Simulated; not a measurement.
# CrCl3: what a guessed cell relaxes into

Where does this trial cell of CrCl3 go when cell and atoms are let free?

Method: DFT PBE, scalar-relativistic, plane waves, PAW.

## Step 1: The structure to begin with

Symmetry: Pm-3m, No. 221, cubic system. The conventional cell has a = 4.471 Å, b = 4.471 Å, c = 4.471 Å, α = 90.00°, β = 90.00°, γ = 90.00°. Cr (site symmetry m-3m) has 12 Cl at 3.16 Å as nearest neighbours. Cl (site symmetry 4/mmm) has 4 Cr at 3.16 Å and 8 Cl at 3.16 Å as nearest neighbours.

Coordinates:

```xyz
4
Lattice="4.4713 0.0000 0.0000 0.0000 4.4713 0.0000 0.0000 0.0000 4.4713" Properties=species:S:1:pos:R:3 pbc="T T T"
Cr    0.0000    0.0000    0.0000
Cl    0.0000    2.2356    2.2356
Cl    2.2356    0.0000    2.2356
Cl    2.2356    2.2356    0.0000
```

The cell is invented: species swapped into a database cell of LiAg3 (Pm-3m, No. 221), with Cr on the Li sites and Cl on the Ag sites. Lengths come from tabulated atomic sizes and are only a guess.

## Step 2: The guess as it stands, on a coarse mesh

input.yaml reads:

```yaml
crystal:
  lattice:
    - [4.47129724, 0.0, 0.0]
    - [0.0, 4.47129724, 0.0]
    - [0.0, 0.0, 4.47129724]
  atoms:
    - { symbol: Cr, position: [0.0, 0.0, 0.0], spin: 3.0 }
    - { symbol: Cl, position: [0.0, 0.5, 0.5] }
    - { symbol: Cl, position: [0.5, 0.0, 0.5] }
    - { symbol: Cl, position: [0.5, 0.5, 0.0] }
basis:
  ecutwfc: 420
kpoints:
  mp_grid: { grid: [4, 4, 4] }
hamiltonian:
  xc: pbe
scf:
  occupations: { method: gaussian, width: 0.1 }
  lower_state_search: "off"
output:
  forces: true
  stress: true
  eigenvalues: true
  populations: true
magnetization:
  spin_polarized: true
```

Launch:

```bash
dft run input.yaml --threads 1 --pin off --max-ram 2048MiB --backend cpu --events-out ev --progress --plain --runs-dir out
```

What it wrote (excerpt; [...] marks lines left out):

```text
Warning: RAYON_NUM_THREADS=1 ignored (pool sized by the plan → 1); use --threads N
[...]
Pseudopotentials: kind: paw
Pseudopotential: Cr, paw, valence charge 14, recommended cutoff 420 eV (normal), Cr.paw
Pseudopotential: Cl, paw, valence charge 7, recommended cutoff 420 eV (normal), Cl.paw
Functional definition: PBE
[...]
Crystal: 4 atoms, lattice volume = 89.392 Å³
Basis set: ecut = 420 eV, 1743 PW (Γ), exchange–correlation on 60×60×60 points (8 copies of the dense FFT grid, shifted against one another)
Bands: 23, of which v1, the nominal top of the filled ones, is band 18 counted from 1 (17 counted from 0)
Symmetry: 48 space group operations
Space group: Pm-3m (ITA 221), of the structure as read, at distance tolerance 4.5e-5 Å
Magnetic group: BNS 221.92 (UNI 1594), of the structure as read, at distance tolerance 4.5e-5 Å
k-points: 10 of 64
[...]
Starting moments: Σ|m| = 3 μB on 1 of 4 sites
[...]
SCF iter   1: F=—  HF=-6620.083473 eV  |F-HF|=—  |Δ(HF+E_count)|=         —  Δρ=2.09e-1 (↑1.42e-1 ↓2.09e-1)  dr2=1.73e2  dr2_m=1.07e0  M=1.568 μB ∫|m|=1.590 μB  β_m=0.30  ethr=3.10e-3  ⟨swp⟩=4.8  Hψ=1770  notcnv=0
[...]
spin=Collinear: Kerker preconditioning applied to the charge; magnetization (m = ρ↑ − ρ↓) channel mixes plain (no charge-response kernel on spin).
[...]
SCF converged after 20 iterations
an eigenvalue changed by more than its tolerance at an iteration that met the thresholds in force, so the SCF went on 2 times, its first undamped step at iteration 18: the last check found none over its tolerance
Magnetization: 3.0002 μB (19.0001 up, 15.9999 down)
Absolute magnetization: 5.5675 μB (∫|ρ↑−ρ↓|, with the PAW one-centre terms)
Spin contamination: 1.1590 ħ² per cell (⟨S²⟩ above its minimum at these occupations)
Per-site moments (μB) at R_I (Å): [(4.068731289593268, 1.3041948971306863), (-0.4189165363820241, 1.3041948971306863), (-0.4189165363820239, 1.3041948971306863), (-0.41891653638202375, 1.3041948971306863)]
Free energy (F): -6615.160322 eV
[...]
E sigma→0 (E₀):  -6615.140450 eV
Entropy (-TS):   -0.039745 eV (-9.936 meV/atom)
Fermi energy:    4.572945 eV
[...]
--- Forces (eV/Å), atoms counted from 1 ---
  atom   1  Cr    -0.00000000     0.00000000    -0.00000000
  atom   2  Cl     0.00000000     0.00000000    -0.00000000
  atom   3  Cl     0.00000000    -0.00000000     0.00000000
  atom   4  Cl    -0.00000000    -0.00000000     0.00000000
[...]
--- Stress (GPa, compression-positive) ---
       -2.981178       0.000000       0.000000
        0.000000      -2.981178      -0.000000
        0.000000       0.000000      -2.981178
  P = ⅓ Tr σ = -2.9812 GPa (-29.812 kbar)
--- Band table (eV; the first three rows and the last of 20) ---
[... band rows left out ...]
[...]
--- Löwdin populations: 4 sites ---
  site symbol       q [e]    m [muB]
     0     Cr     12.9586     4.2358
     1     Cl      7.2959    -0.4325
     2     Cl      7.2959    -0.4325
     3     Cl      7.2959    -0.4325
  spilling = 0.004393 (of n_electrons = 35.000000)
```

Run time: 2.8 s. Hardware: 1 thread of Intel Xeon 6975P-C (Granite Rapids), shared host; peak memory 0.37 GiB.

Site by site:

| atom | moment in the atom's sphere (μB) | Löwdin electrons |
| --- | --- | --- |
| Cr1 | 4.07 | 12.96 |
| Cl2 | -0.42 | 7.30 |
| Cl3 | -0.42 | 7.30 |
| Cl4 | -0.42 | 7.30 |

The Löwdin counts miss 0.15 of the 35 electrons, which the atomic orbitals do not span, so they are no charges.

Read-out: pressure -3.0 GPa, largest force 0.00 eV/Å, gap on this mesh none (metal). The coarse relaxation is skipped.

## Step 3: Full relaxation

input.yaml reads:

```yaml
crystal:
  lattice:
    - [4.47129724, 0.0, 0.0]
    - [0.0, 4.47129724, 0.0]
    - [0.0, 0.0, 4.47129724]
  atoms:
    - { symbol: Cr, position: [0.0, 0.0, 0.0], spin: 4.48 }
    - { symbol: Cl, position: [0.0, 0.5, 0.5], spin: -0.46 }
    - { symbol: Cl, position: [0.5, 0.0, 0.5], spin: -0.46 }
    - { symbol: Cl, position: [0.5, 0.5, 0.0], spin: -0.46 }
basis:
  ecutwfc: 420
kpoints:
  mp_grid: { grid: [10, 10, 10] }
hamiltonian:
  xc: pbe
scf:
  occupations: { method: gaussian, width: 0.1 }
output:
  forces: true
  stress: true
  eigenvalues: true
  populations: true
  write_density: true
  write_potential: true
  elf: true
  volumetric_format: npy
magnetization:
  spin_polarized: true
relax:
  adjacent_minimum: "off"
  f_tol: 0.01
  max_steps: 80
  cell: { stress_tol: 0.05 }
```

Launch:

```bash
dft run input.yaml --threads 1 --pin off --max-ram 2048MiB --backend cpu --events-out ev --progress --plain --runs-dir out
```

What it wrote:

```text
Warning: RAYON_NUM_THREADS=1 ignored (pool sized by the plan → 1); use --threads N
Engine: dft, x86_64-unknown-linux-gnu
[... 4 set-up lines as earlier in the session ...]
  parameter kappa = 0.804
  parameter beta = 0.06672455060314922
  exchange = pbe_x(kappa = kappa, mu = beta*pi^2/3)
  correlation = pbe_c(beta = beta)
Crystal: 4 atoms, lattice volume = 89.392 Å³
Basis set: ecut = 420 eV, 1743 PW (Γ), exchange–correlation on 60×60×60 points (8 copies of the dense FFT grid, shifted against one another)
Bands: 25, of which v1, the nominal top of the filled ones, is band 18 counted from 1 (17 counted from 0)
[... 2 set-up lines as earlier in the session ...]
Magnetic group: BNS 221.92 (UNI 1594), of the structure as read, at distance tolerance 4.5e-5 Å
k-points: 56 of 1000
Non-local potential: Cr, projectors of the file, l = 0: 3, l = 1: 2, l = 2: 3, l = 3: 1
Non-local potential: Cl, projectors of the file, l = 0: 2, l = 1: 2, l = 2: 2
PAW form: soft (Blöchl's): semilocal exchange-correlation on the pseudo side does not see the compensation charge
PAW one-centre angular grid: Cr, 590 points (default); XC on 64 Gauss nodes
PAW one-centre angular grid: Cl, 110 points (default); XC on 64 Gauss nodes
Initial density: superposition of atomic densities (chi_scale 0.1, normalization cell, long waves kept (reshape's long-wave potential 0.03 eV rms))
Starting moments: Σ|m| = 5.86 μB on 4 of 4 sites
Initial wavefunctions: pseudopotential atomic-orbital guess
Functional: x = pbe(κ = 0.804, μ = 0.2195149727645171), c = pbe(β = 0.06672455060314922)
SCF iter   1: F=—  HF=-6617.888929 eV  |F-HF|=—  |Δ(HF+E_count)|=         —  Δρ=9.51e-2 (↑9.51e-2 ↓2.00e-2)  dr2=1.44e1  dr2_m=1.26e0  M=3.391 μB ∫|m|=6.190 μB  β_m=0.30  ethr=3.10e-3  ⟨swp⟩=5.2  Hψ=11010  notcnv=0
Mixer restart at iter 1: flushing history
preconditioner: auto → Kerker (q_TF=auto, 2.334 Å⁻¹)  [metal: Δε(μ)=0.002 eV  Ē_g=8.301 eV  σ=0.100 eV  W_gap=0.01  n_scr=18 (ndim 8)  ℏωp=20.4 eV  f_vac=0.000  D(μ)=5.18/eV (n_scr^D=56)]
spin=Collinear: Kerker preconditioning applied to the charge; magnetization (m = ρ↑ − ρ↓) channel mixes plain (no charge-response kernel on spin).
SCF iter   2: F=—  HF=-6615.399994 eV  |F-HF|=—  |Δ(HF+E_count)|=    2.49e0  Δρ=3.81e-2 (↑3.81e-2 ↓8.96e-3)  dr2=3.34e0  dr2_m=2.19e-1  M=3.188 μB ∫|m|=6.240 μB  β_m=0.39  ethr=3.10e-3  ⟨swp⟩=3.0  Hψ=6719  notcnv=0  defer=187
SCF iter   3: F=—  HF=-6614.616039 eV  |F-HF|=—  |Δ(HF+E_count)|=   7.84e-1  Δρ=1.18e-2 (↑1.18e-2 ↓6.93e-3)  dr2=1.48e-1  dr2_m=3.14e-2  M=3.000 μB ∫|m|=5.967 μB  β_m=0.58  ethr=3.10e-3  ⟨swp⟩=3.3  Hψ=4992  notcnv=0  defer=182
SCF iter   4: F=—  HF=-6614.923231 eV  |F-HF|=—  |Δ(HF+E_count)|=         —  Δρ=1.59e-2 (↑1.59e-2 ↓2.67e-3)  dr2=2.44e-1  dr2_m=4.95e-2  M=3.000 μB ∫|m|=5.523 μB  β_m=0.58  ethr=4.24e-4  ⟨swp⟩=2.1  Hψ=5944  notcnv=0  defer=170
Mixer restart at iter 4: flushing history
SCF iter   5: F=—  HF=-6615.138072 eV  |F-HF|=—  |Δ(HF+E_count)|=   2.15e-1  Δρ=3.98e-3 (↑3.98e-3 ↓1.20e-3)  dr2=4.90e-2  dr2_m=2.02e-3  M=3.000 μB ∫|m|=5.539 μB  β_m=0.64  ethr=4.24e-4  ⟨swp⟩=2.0  Hψ=5323  notcnv=0  defer=170
SCF iter   6: F=—  HF=-6615.165694 eV  |F-HF|=—  |Δ(HF+E_count)|=   2.76e-2  Δρ=4.98e-3 (↑4.98e-3 ↓1.09e-3)  dr2=6.99e-2  dr2_m=3.38e-3  M=3.000 μB ∫|m|=5.447 μB  β_m=0.82  ethr=1.40e-4  ⟨swp⟩=1.7  Hψ=3922  notcnv=0  defer=167
SCF iter   7: F=—  HF=-6615.128463 eV  |F-HF|=—  |Δ(HF+E_count)|=   3.72e-2  Δρ=1.01e-2 (↑1.01e-2 ↓1.40e-3)  dr2=8.41e-2  dr2_m=2.30e-2  M=3.000 μB ∫|m|=5.619 μB  β_m=0.90  ethr=1.40e-4  ⟨swp⟩=2.3  Hψ=5452  notcnv=0  defer=167
SCF iter   8: F=—  HF=-6615.162072 eV  |F-HF|=—  |Δ(HF+E_count)|=   3.36e-2  Δρ=9.24e-4 (↑9.24e-4 ↓3.19e-4)  dr2=6.45e-4  dr2_m=1.79e-4  M=3.000 μB ∫|m|=5.556 μB  β_m=0.95  ethr=1.40e-4  ⟨swp⟩=2.6  Hψ=5454  notcnv=0  defer=167
SCF iter   9: F=—  HF=-6615.162569 eV  |F-HF|=—  |Δ(HF+E_count)|=   4.97e-4  Δρ=1.17e-4 (↑1.17e-4 ↓7.10e-5)  dr2=1.97e-5  dr2_m=3.41e-6  M=3.000 μB ∫|m|=5.564 μB  β_m=0.97  ethr=1.84e-6  ⟨swp⟩=2.3  Hψ=4652  notcnv=0  defer=167
SCF iter  10: F=—  HF=-6615.162638 eV  |F-HF|=—  |Δ(HF+E_count)|=   6.96e-5  Δρ=4.98e-5 (↑4.98e-5 ↓9.49e-6)  dr2=2.54e-6  dr2_m=5.63e-7  M=3.000 μB ∫|m|=5.567 μB  β_m=0.99  ethr=5.61e-8  ⟨swp⟩=2.0  Hψ=4536  notcnv=0  defer=167
SCF iter  11: F=—  HF=-6615.162640 eV  |F-HF|=—  |Δ(HF+E_count)|=   1.35e-6  Δρ=9.07e-6 (↑9.07e-6 ↓1.90e-6)  dr2=8.45e-8  dr2_m=1.86e-8  M=3.000 μB ∫|m|=5.567 μB  β_m=0.99  ethr=7.25e-9  ⟨swp⟩=2.5  Hψ=4234  notcnv=0  defer=167
SCF iter  12: F=-6615.162640 eV  HF=-6615.162640 eV  |F-HF|=1.59e-8  |Δ(HF+E_count)|=   2.26e-8  Δρ=2.85e-6 (↑2.85e-6 ↓6.18e-7)  dr2=1.90e-8  dr2_m=1.27e-9  M=3.000 μB ∫|m|=5.567 μB  ethr=2.41e-10  ⟨swp⟩=7.8  Hψ=17029  notcnv=0
the search or the solves at the SCF's close seem to have found levels that the self-consistency loop had missed (the run counts 1). By its estimate they hold under 1e-12 electrons; where the run keeps them, the occupations were computed again with them
SCF 1 converged in 12 iterations: F = -6615.162640 eV  dr2 = 1.90e-8
relax step   1: F+E_penalty+E_count = -6615.16263981 eV  Δ(F+E_penalty+E_count) = +0.000e0 eV  max|allowed force component| = 6.894e-30 eV/Å  Δτ_max = 0.0000 Å  P = -2.981 GPa  Ω = 89.392 Å³  (12 SCF iters, dr2 threshold 1.00e-7 eV, accepted)
[... 18 lines left out ...]
relax step   2: F+E_penalty+E_count = -6615.23871337 eV  Δ(F+E_penalty+E_count) = -7.607e-2 eV  max|allowed force component| = 6.968e-30 eV/Å  Δτ_max = 0.0000 Å  P = -0.715 GPa  Ω = 83.134 Å³  energy of the carried Pulay correction = +5.070e-4 eV  (9 SCF iters, dr2 threshold 4.00e-7 eV, accepted)
[... 13 lines left out ...]
relax step   3: F+E_penalty+E_count = -6615.24213642 eV  Δ(F+E_penalty+E_count) = -3.423e-3 eV  max|allowed force component| = 2.835e-30 eV/Å  Δτ_max = 0.0000 Å  P = +0.151 GPa  Ω = 81.338 Å³  energy of the carried Pulay correction = +6.594e-4 eV  (8 SCF iters, dr2 threshold 4.00e-7 eV, accepted)
[... 12 lines left out ...]
relax step   4: F+E_penalty+E_count = -6615.24224861 eV  Δ(F+E_penalty+E_count) = -1.122e-4 eV  max|allowed force component| = 1.257e-30 eV/Å  Δτ_max = 0.0000 Å  P = -0.005 GPa  Ω = 81.644 Å³  energy of the carried Pulay correction = +6.332e-4 eV  (8 SCF iters, dr2 threshold 5.66e-8 eV, accepted)
[... 12 lines left out ...]
relax step   5: F+E_penalty+E_count = -6615.24184219 eV  Δ(F+E_penalty+E_count) = +4.064e-4 eV  max|allowed force component| = 1.208e-30 eV/Å  Δτ_max = 0.0000 Å  P = -0.011 GPa  Ω = 81.644 Å³  stress off target by 1.13e-2 GPa  SCF on the basis re-selected at this cell (its energy is not comparable with the rows above)  (8 SCF iters)
basis re-selected at this cell: Δ(F+E_penalty+E_count) = +4.064e-4 eV, ΔP = -0.006 GPa vs the last step (what re-selecting the basis moved, of the pressure what is left beyond the Pulay correction that the steps carried, after the strain that the cell walked since its last selection, with what the two solves' SCF thresholds leave and, on support functions, any second-order correction that the steps lacked; it is no measure of the basis error at this ecutwfc). This SCF's stress stands 1.13e-2 GPa from its target on what of the cell is left free (relax.cell.stress_tol is 5.00e-2 GPa) and its largest allowed force component is 1.21e-30 eV/Å (relax.f_tol is 1.00e-2 eV/Å): within both
SCF converged after 8 iterations
Magnetization: 3.0004 μB (19.0002 up, 15.9998 down)
Absolute magnetization: 5.4204 μB (∫|ρ↑−ρ↓|, with the PAW one-centre terms)
Spin contamination: 1.0844 ħ² per cell (⟨S²⟩ above its minimum at these occupations)
Per-site moments (μB) at R_I (Å): [(3.9811409944799183, 1.2653708416206697), (-0.39376698524503906, 1.2653708416206697), (-0.39376698524503884, 1.2653708416206697), (-0.3937669852450391, 1.2653708416206697)]
Free energy (F): -6615.241842 eV
Harris-Foulkes:  -6615.241842 eV  (|F-HF|=2.64e-11)
Internal energy: -6615.208918 eV  (E = F + TS)
E sigma→0 (E₀):  -6615.225380 eV
Entropy (-TS):   -0.032925 eV (-8.231 meV/atom)
Fermi energy:    5.749575 eV
--- Per-component energies (eV) ---
  E_band       = -321.060780
  E_kinetic    = 820.231187
  E_local      = -2474.087959  (includes V_loc(G=0)·N_el)
  E_nonlocal   = 172.899540
  E_hartree    = 966.743241
  E_xc         = -455.239188
  E_vxc        = -536.367927  (∫ρ·V_xc dr)
  E_paw        = -3177.915237  (= ΣΔE_a)
  E_vpaw       = -237.222468  (= ΣTr[D̂ρ^β])
  E_aug_tail   = 0.000613  (compensation charges beyond the density's cutoff)
  E_ewald      = -2467.841114
  E_smearing   = -0.032925  (= −TS)
  E_closure    = -0.000000  (closes the sum)
  Σ components = -6615.241842   (vs F -6615.241842, Δ=0.00e0)
--- Forces (eV/Å), atoms counted from 1 ---
  atom   1  Cr    -0.00000000    -0.00000000     0.00000000
  atom   2  Cl     0.00000000    -0.00000000    -0.00000000
  atom   3  Cl    -0.00000000    -0.00000000     0.00000000
  atom   4  Cl    -0.00000000    -0.00000000     0.00000000
  max |Σ_I F_I| component: 2.53e-30 eV/Å
--- Stress (GPa, compression-positive) ---
       -0.011261      -0.000000      -0.000000
       -0.000000      -0.011261       0.000000
       -0.000000       0.000000      -0.011261
  P = ⅓ Tr σ = -0.0113 GPa (-0.113 kbar)
--- Band table (eV; the first three rows and the last of 112) ---
  k-point 0 ↑: bands = ["-66.8067", "-38.1790", "-38.1790", "-38.1790", "-9.5369", "-7.4744", "-7.4744", "1.7161", "1.7161", "1.7161", "4.2814", "4.2814", "4.2814", "4.7328", "4.7328", "4.9075", "4.9075", "4.9075", "5.8243", "5.8243", "5.8243", "6.8584", "13.7571", "13.7571", "14.0572"]
  k-point 1 ↑: bands = ["-66.8067", "-38.1791", "-38.1790", "-38.1790", "-9.4981", "-7.5298", "-7.4692", "1.7398", "1.7509", "1.7509", "3.9959", "4.1382", "4.1382", "4.7508", "4.9097", "4.9945", "5.0514", "5.0514", "5.5759", "5.7714", "5.7714", "7.1484", "13.5487", "13.9261", "14.2359"]
  k-point 2 ↑: bands = ["-66.8067", "-38.1792", "-38.1790", "-38.1790", "-9.3854", "-7.6858", "-7.4556", "1.8142", "1.8496", "1.8496", "3.5933", "3.8833", "3.8833", "4.7880", "4.9154", "5.1188", "5.2475", "5.2475", "5.3342", "5.6933", "5.6933", "7.7600", "12.9834", "14.3431", "14.3431"]
  k-point 55 ↓: bands = ["-62.7621", "-34.1858", "-34.1858", "-34.1858", "-8.5507", "-8.5507", "-8.5507", "0.5489", "1.0475", "1.0475", "1.0475", "5.3189", "5.3189", "5.3189", "5.5926", "5.5926", "8.1976", "8.4879", "8.4879", "8.4879", "8.7538", "8.7538", "15.8772", "15.8772", "15.8772"]
--- Relaxed structure (4 steps of the walk, 4 accepted, 1 SCFs on fresh bases) ---
  F+E_penalty+E_count = -6615.24184219 eV   max|allowed force component| = 1.208e-30 eV/Å   (the final SCF, on the basis selected at the relaxed cell)
  cell:  # Å, volume = 81.6444 Å³
    - [4.338192983397355, -7.703719777548943e-34, -8.987673073807101e-34]
    - [-5.135813185032628e-34, 4.338192983397355, 0.0]
    - [-8.987673073807101e-34, 0.0, 4.338192983397355]
  atoms:
    - { symbol: Cr, position: [-4.307318080220855e-35, 7.648574260287118e-36, 8.973579333784565e-37] }
    - { symbol: Cl, position: [4.307318080219866e-35, 0.5, 0.5] }
    - { symbol: Cl, position: [0.5, 3.161784593381897e-36, 0.5] }
    - { symbol: Cl, position: [0.5, 0.5, 8.973579333805164e-37] }
--- Löwdin populations: 4 sites ---
  site symbol       q [e]    m [muB]
     0     Cr     12.9800     4.1628
     1     Cl      7.2844    -0.4076
     2     Cl      7.2844    -0.4076
     3     Cl      7.2844    -0.4076
  spilling = 0.004769 (of n_electrons = 35.000000)
```

It took 39 s on 1 thread of Intel Xeon 6975P-C (Granite Rapids), shared host; peak memory 0.53 GiB.

The steps of the relaxation:

| step | energy from step 1 (eV/cell) | largest force component (eV/Å) | pressure (GPa) | volume (Å³) |
| --- | --- | --- | --- | --- |
| 1 | 0.0000 | 0.0000 | -2.98 | 89.39 |
| 2 | -0.0761 | 0.0000 | -0.72 | 83.13 |
| 3 | -0.0795 | 0.0000 | 0.15 | 81.34 |
| 4 | -0.0796 | 0.0000 | -0.01 | 81.64 |
| 5 | -0.0792 | 0.0000 | -0.01 | 81.64 |

Step 1 is the start. Step 5 repeats the geometry before it on a plane-wave basis chosen anew for that cell, so its energy need not be comparable with the rows above.

|  | before | after | change |
| --- | --- | --- | --- |
| a (Å) | 4.471 | 4.338 | -3.0 % |
| b (Å) | 4.471 | 4.338 | -3.0 % |
| c (Å) | 4.471 | 4.338 | -3.0 % |
| volume (Å³/atom) | 22.35 | 20.41 | -8.7 % |
| shortest distance (Å) | 3.162 | 3.068 | -3.0 % |
| space group (0.01 Å) | Pm-3m | Pm-3m | same |

The run keeps the 48 symmetry operations of the start, so it could not have lowered the symmetry.

Per atom:

| atom | moment in the atom's sphere (μB) | Löwdin electrons |
| --- | --- | --- |
| Cr1 | 3.98 | 12.98 |
| Cl2 | -0.39 | 7.28 |
| Cl3 | -0.39 | 7.28 |
| Cl4 | -0.39 | 7.28 |

The Löwdin counts miss 0.17 of the 35 electrons, which the atomic orbitals do not span, so they are no charges.

Density in a lattice plane of the grid's cell (edges 4.34 and 4.34 Å, at 0.000 of the third edge), which holds Cr and Cl.

Values in e/Å³, 12 rows by 12 columns:
```
11.85  6.19  1.13  0.17  0.06  0.05  0.05  0.05  0.06  0.17  1.13  6.19
 2.11  1.13  0.30  0.11  0.09  0.10  0.11  0.10  0.09  0.11  0.30  1.13
 0.22  0.17  0.11  0.12  0.20  0.34  0.41  0.34  0.20  0.12  0.11  0.17
 0.06  0.06  0.09  0.20  0.52  1.04  1.30  1.04  0.52  0.20  0.09  0.06
 0.04  0.05  0.10  0.34  1.04  1.72  1.34  1.72  1.04  0.34  0.10  0.05
 0.03  0.05  0.11  0.41  1.30  1.34 -0.25  1.34  1.30  0.41  0.11  0.05
 0.04  0.05  0.10  0.34  1.04  1.72  1.34  1.72  1.04  0.34  0.10  0.05
 0.06  0.06  0.09  0.20  0.52  1.04  1.30  1.04  0.52  0.20  0.09  0.06
 0.22  0.17  0.11  0.12  0.20  0.34  0.41  0.34  0.20  0.12  0.11  0.17
 2.11  1.13  0.30  0.11  0.09  0.10  0.11  0.10  0.09  0.11  0.30  1.13
11.85  6.19  1.13  0.17  0.06  0.05  0.05  0.05  0.06  0.17  1.13  6.19
22.95 11.85  2.11  0.22  0.06  0.04  0.03  0.04  0.06  0.22  2.11 11.85
```
Columns run along the first of these edges and rows up along the second, over one cell in 12 and 12 even steps from the bottom left corner. Atoms in the plane (fractional): Cr at (1.00, 0.00), Cl at (0.50, 0.50).

ELF in the same plane.

Ten even steps from '0' (0.03) to '9' (0.95):
```
998742100000000000124789
887531000000000000013578
654310001111211110001345
332100012344544321000123
110001235677777653210001
000012467888888876421000
000013678998889987631000
000024788987778988742000
000025789875457898752000
000035788863136888753000
000025789875457898752000
000024788987778988742000
000013678998889987631000
000012467888888876421000
110001235677777653210001
332100012344544321000123
654310001111211110001345
887531000000000000013578
998742100000000000124789
999753100000000000135799
```
Columns run along the first of these edges and rows up along the second, over one cell in 24 and 20 even steps from the bottom left corner. Atoms in the plane (fractional): Cr at (1.00, 0.00), Cl at (0.50, 0.50).

Both are smooth fields of the valence electrons: close to the nuclei they are not physical.

Spin density (up less down) in a lattice plane of the grid's cell (edges 4.34 and 4.34 Å, at 0.000 of the third edge), which holds Cr and Cl.

Ten even steps from ' ' (-0.09 e/Å³) to '@' (6.25 e/Å³):
```
##**--::..                              ..::--**
----::..                                  ..::--
......                                      ....
                                                
                                                
                                                
                                                
                                                
                                                
                                                
                                                
                                                
                                                
                                                
                                                
                                                
......                                      ....
----::..                                  ..::--
##**--::..                              ..::--**
@@%%++::..                              ..::++%%
```
Columns run along the first of these edges and rows up along the second, over one cell in 24 and 20 even steps from the bottom left corner. Atoms in the plane (fractional): Cr at (1.00, 0.00), Cl at (0.50, 0.50).

Outside the cores ELF peaks at 0.88 in the shell around Cl, 0.8 Å from Cl.

(Continued in part 2 of 2.)
